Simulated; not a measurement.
# CH6BSbSe: single points with varied inputs, part 2 of 2

Gaussian basis; the settings change from run to run. Earlier steps stand in the parts before.

**7. PBEsol/def2-TZVP**

Options: charge +1, multiplicity 2, atoms shaken by 0.08 Å, density fitting with def2-universal-jkfit, D3(BJ) dispersion, relativity set to scalar, the search for lower states set to full.

Contents of in.yaml:

```yaml
crystal:
  periodic: [false, false, false]
  atoms:
    - {symbol: Se, position_ang: [1.823088, -0.053120, 0.738168]}
    - {symbol: C, position_ang: [-0.009276, 0.218739, 1.334666]}
    - {symbol: B, position_ang: [-0.201958, -0.341510, -0.129673]}
    - {symbol: Sb, position_ang: [-0.379226, 1.255114, -1.593270]}
    - {symbol: H, position_ang: [1.876569, -1.467230, 1.291186]}
    - {symbol: H, position_ang: [-0.152295, 1.008689, 1.804439]}
    - {symbol: H, position_ang: [-0.319677, -0.643549, 2.125251]}
    - {symbol: H, position_ang: [-0.325709, -1.367383, -0.520209]}
    - {symbol: H, position_ang: [-2.198273, 1.172811, -1.768395]}
    - {symbol: H, position_ang: [-0.232008, 0.307956, -3.098229]}
basis:
  gaussian: {orbitals: def2-TZVP, fitting: {mean_field: def2-universal-jkfit}}
total_charge: 1
magnetization: {spin_polarized: true, initial_magnetization: 1}
hamiltonian: {xc: {name: PBEsol}, dispersion: d3bj, pseudopotentials: {relativity: scalar}}
scf: {lower_state_search: full}
output: {forces: true}
```

Launch:

```
$ dft run in.yaml --threads 4 --pin off --events-out ev --progress --plain --max-ram 10444MiB
```

What it wrote, cut to the lines that bear on the results:

```text
Functional definition: PBEsol
  name "PBEsol"
  cite "Perdew et al., Phys. Rev. Lett. 100, 136406 (2008) doi:10.1103/PhysRevLett.100.136406"
  cite "Perdew, Burke & Ernzerhof, Phys. Rev. Lett. 77, 3865 (1996) doi:10.1103/PhysRevLett.77.3865"
  parent pbesol
[...]
742 factors; integrals over basis functions are off by at most 7.9e-1 eV
[...]
mean field -74215.23614899 eV, -2727.3596235816 hartree, gradient 3.4e-5 eV, S^2 0.752379; 7 other end points of the search recorded, 0 dependent functions left out
[...]
reference -74215.23619826 eV, -2727.3596253922 hartree; 37, 36 occupied and 159, 160 virtual orbitals, 742 factors
Total energy: -74215.35887394 eV, -2727.3641336403 hartree
Relativity: scalar
Atom 0 at     1.823088    -0.053120     0.738168 Å, force     0.103018    -0.999459     0.271104 eV/Å
Atom 1 at    -0.009276     0.218739     1.334666 Å, force    -0.091608   -10.404778    -2.631889 eV/Å
Atom 2 at    -0.201958    -0.341510    -0.129673 Å, force     1.601054     3.240040     3.248868 eV/Å
Atom 3 at    -0.379226     1.255114    -1.593270 Å, force    -1.997145    -0.657970    -2.169202 eV/Å
Atom 4 at     1.876569    -1.467230     1.291186 Å, force     0.118183     0.637314    -0.342161 eV/Å
Atom 5 at    -0.152295     1.008689     1.804439 Å, force    -1.386977     8.064237     3.711243 eV/Å
Atom 6 at    -0.319677    -0.643549     2.125251 Å, force     0.782256     1.517523    -1.583957 eV/Å
Atom 7 at    -0.325709    -1.367383    -0.520209 Å, force    -0.477463    -2.571829    -1.270480 eV/Å
Atom 8 at    -2.198273     1.172811    -1.768395 Å, force     1.213188     0.485540     0.150775 eV/Å
Atom 9 at    -0.232008     0.307956    -3.098229 Å, force     0.135494     0.689383     0.615699 eV/Å
Dipole moment:    -0.051472    -0.158646     0.303028 e Å
```

Wall time 6 s (4 threads, shared host); peak memory 0.46 GiB.

Largest force 10.733 eV/Å, ⟨S²⟩ 0.752.

**8. SVWN5/def2-SVPD**

Options: charge +1, multiplicity 2, atoms shaken by 0.03 Å.

Contents of in.yaml:

```yaml
crystal:
  periodic: [false, false, false]
  atoms:
    - {symbol: Se, position_ang: [1.876423, -0.088105, 0.774217]}
    - {symbol: C, position_ang: [0.003515, 0.167135, 1.300934]}
    - {symbol: B, position_ang: [-0.160207, -0.342368, -0.211730]}
    - {symbol: Sb, position_ang: [-0.448468, 1.287247, -1.725677]}
    - {symbol: H, position_ang: [2.010680, -1.493775, 1.193102]}
    - {symbol: H, position_ang: [-0.185334, 1.122228, 1.661868]}
    - {symbol: H, position_ang: [-0.257443, -0.593619, 2.063372]}
    - {symbol: H, position_ang: [-0.287432, -1.484182, -0.401005]}
    - {symbol: H, position_ang: [-2.076635, 1.191947, -1.680364]}
    - {symbol: H, position_ang: [-0.323101, 0.282682, -3.022375]}
basis:
  gaussian: {orbitals: def2-SVPD}
total_charge: 1
magnetization: {spin_polarized: true, initial_magnetization: 1}
hamiltonian: {xc: {name: SVWN5}}
output: {forces: true}
```

The command is unchanged.

What it wrote, cut to the lines that bear on the results:

```text
Functional definition: SVWN5
  name "SVWN5"
  cite "Dirac, Proc. Camb. Phil. Soc. 26, 376 (1930) doi:10.1017/S0305004100016108"
  cite "Slater, Phys. Rev. 81, 385 (1951) doi:10.1103/PhysRev.81.385"
  cite "Vosko, Wilk & Nusair, Can. J. Phys. 58, 1200 (1980) doi:10.1139/p80-159"
[...]
1527 factors; their error is unknown
[...]
mean field -73558.59222324 eV, -2703.2284043994 hartree, gradient 4.5e-5 eV, S^2 0.750915; 3 other end points of the search recorded, 0 dependent functions left out
[...]
reference -73558.59228540 eV, -2703.2284066838 hartree; 37, 36 occupied and 124, 125 virtual orbitals, 1527 factors
Total energy: -73558.59228540 eV, -2703.2284066838 hartree
Atom 0 at     1.876423    -0.088105     0.774217 Å, force    -0.342654     0.330788    -0.334440 eV/Å
Atom 1 at     0.003515     0.167135     1.300934 Å, force     0.182111    -2.897470    -1.613480 eV/Å
Atom 2 at    -0.160207    -0.342368    -0.211730 Å, force     1.297691     2.089354     2.815591 eV/Å
Atom 3 at    -0.448468     1.287247    -1.725677 Å, force     0.708709    -0.588829     0.627925 eV/Å
Atom 4 at     2.010680    -1.493775     1.193102 Å, force    -0.116661    -0.320170     0.125504 eV/Å
Atom 5 at    -0.185334     1.122228     1.661868 Å, force    -0.285460     2.522596     0.710946 eV/Å
Atom 6 at    -0.257443    -0.593619     2.063372 Å, force    -0.085907    -0.066258    -0.033930 eV/Å
Atom 7 at    -0.287432    -1.484182    -0.401005 Å, force    -0.101658    -1.216946    -1.069009 eV/Å
Atom 8 at    -2.076635     1.191947    -1.680364 Å, force    -1.428207     0.466058    -0.077515 eV/Å
Atom 9 at    -0.323101     0.282682    -3.022375 Å, force     0.172036    -0.319123    -1.151592 eV/Å
Dipole moment:    -0.076082    -0.139364     0.235412 e Å
```

Wall time 1.5 s (4 threads, shared host); peak memory 0.34 GiB.

Largest force 3.739 eV/Å, ⟨S²⟩ 0.751.

**9. PBE/def2-TZVPD**

This run has charge +1, multiplicity 2, restricted open-shell orbitals, finite nuclei, high accuracy.

Contents of in.yaml:

```yaml
crystal:
  periodic: [false, false, false]
  atoms:
    - {symbol: Se, position_ang: [1.860066, -0.079793, 0.776389]}
    - {symbol: C, position_ang: [-0.051911, 0.093122, 1.324774]}
    - {symbol: B, position_ang: [-0.146623, -0.316692, -0.165817]}
    - {symbol: Sb, position_ang: [-0.412857, 1.302158, -1.721908]}
    - {symbol: H, position_ang: [1.978949, -1.488732, 1.174849]}
    - {symbol: H, position_ang: [-0.188609, 1.123675, 1.643177]}
    - {symbol: H, position_ang: [-0.254933, -0.612685, 2.125637]}
    - {symbol: H, position_ang: [-0.263811, -1.471295, -0.447193]}
    - {symbol: H, position_ang: [-2.116332, 1.159161, -1.653194]}
    - {symbol: H, position_ang: [-0.320639, 0.239883, -3.053912]}
basis:
  gaussian: {orbitals: def2-TZVPD, nuclear_model: gaussian}
total_charge: 1
magnetization: {spin_polarized: false, initial_magnetization: 1}
hamiltonian: {xc: {name: PBE}}
accuracy: high
output: {forces: true}
```

Same command.

What it wrote, cut to the lines that bear on the results:

```text
Functional definition: PBE
  name "PBE"
  cite "Perdew, Burke & Ernzerhof, Phys. Rev. Lett. 77, 3865 (1996) doi:10.1103/PhysRevLett.77.3865"
  parent pbe
[...]
4138 factors; integrals over basis functions are off by at most 4.6e-9 eV
[...]
mean field -73677.14063301 eV, -2707.5849781035 hartree, gradient 4.9e-8 eV, S^2 0.750000; 7 other end points of the search recorded, 0 dependent functions left out
[...]
reference -73677.14063931 eV, -2707.5849783351 hartree; 37, 36 occupied and 204, 205 virtual orbitals, 4138 factors
Total energy: -73677.14063931 eV, -2707.5849783351 hartree
Atom 0 at     1.860066    -0.079793     0.776389 Å, force     0.071499     0.108015    -0.134918 eV/Å
Atom 1 at    -0.051911     0.093122     1.324774 Å, force     0.003453     0.629551    -0.204446 eV/Å
Atom 2 at    -0.146623    -0.316692    -0.165817 Å, force     1.007823     0.020198     1.696587 eV/Å
Atom 3 at    -0.412857     1.302158    -1.721908 Å, force    -0.739991    -1.160064    -0.230138 eV/Å
Atom 4 at     1.978949    -1.488732     1.174849 Å, force     0.024874    -0.336527     0.038615 eV/Å
Atom 5 at    -0.188609     1.123675     1.643177 Å, force    -0.072407     0.170969     0.191049 eV/Å
Atom 6 at    -0.254933    -0.612685     2.125637 Å, force    -0.238546    -0.260040     0.087369 eV/Å
Atom 7 at    -0.263811    -1.471295    -0.447193 Å, force    -0.097000    -0.032676    -0.946051 eV/Å
Atom 8 at    -2.116332     1.159161    -1.653194 Å, force    -0.125382     0.539198    -0.156900 eV/Å
Atom 9 at    -0.320639     0.239883    -3.053912 Å, force     0.165678     0.321376    -0.341166 eV/Å
Dipole moment:    -0.096514    -0.045095     0.160577 e Å
```

Wall time 18 s (4 threads, shared host); peak memory 1.9 GiB.

Largest force 1.973 eV/Å.

**10. The runs in one table**

```csv
level,charge,multiplicity,geometry,functions,energy (eV),time
BLYP/def2-TZVPD,0,1,relaxed,241,-73697.363,11 s
PBE0/def2-mTZVPP,0,3,shaken,140,-73679.920,8.5 s
PBEsol/def2-SVPD,0,1,shaken,161,-73616.093,0.55 s
PBE0/def2-TZVP,0,1,relaxed,196,-74287.060,2.1 s
B97M-V/def2-TZVPD,0,1,relaxed,241,-73686.858,4.9 s
PBEsol/def2-TZVP,1,2,shaken,196,-74215.359,6 s
SVWN5/def2-SVPD,1,2,shaken,161,-73558.592,1.5 s
PBE/def2-TZVPD,1,2,relaxed,241,-73677.141,18 s
```

**11. Summary of results**

This closing draws on all 2 parts.

| quantity | value |
| --- | --- |
| runs | 8 |
| quickest | PBEsol/def2-SVPD, 0.55 s |
| slowest | PBE/def2-TZVPD, 18 s |
| spread of total energies, same state and geometry | 600.2 eV |
| dipole, same state and geometry | 3.14 to 3.22 D |

**Reading.** PBE/def2-TZVPD took 33 times as long as PBEsol/def2-SVPD. The jobs differ in tasks and options as well as level. Some of these runs are scalar-relativistic and others not, which shifts the totals of all-electron atoms past neon by eV; core potentials, where a basis has them, take the core out of the total altogether. At the PBE0-D4/def2-TZVP geometry and in the same state, runs without warnings or point charges leave forces up to 0.93 eV/Å (BLYP/def2-TZVPD). At that geometry and state the dipole changes by 3 % between the lowest and highest value.
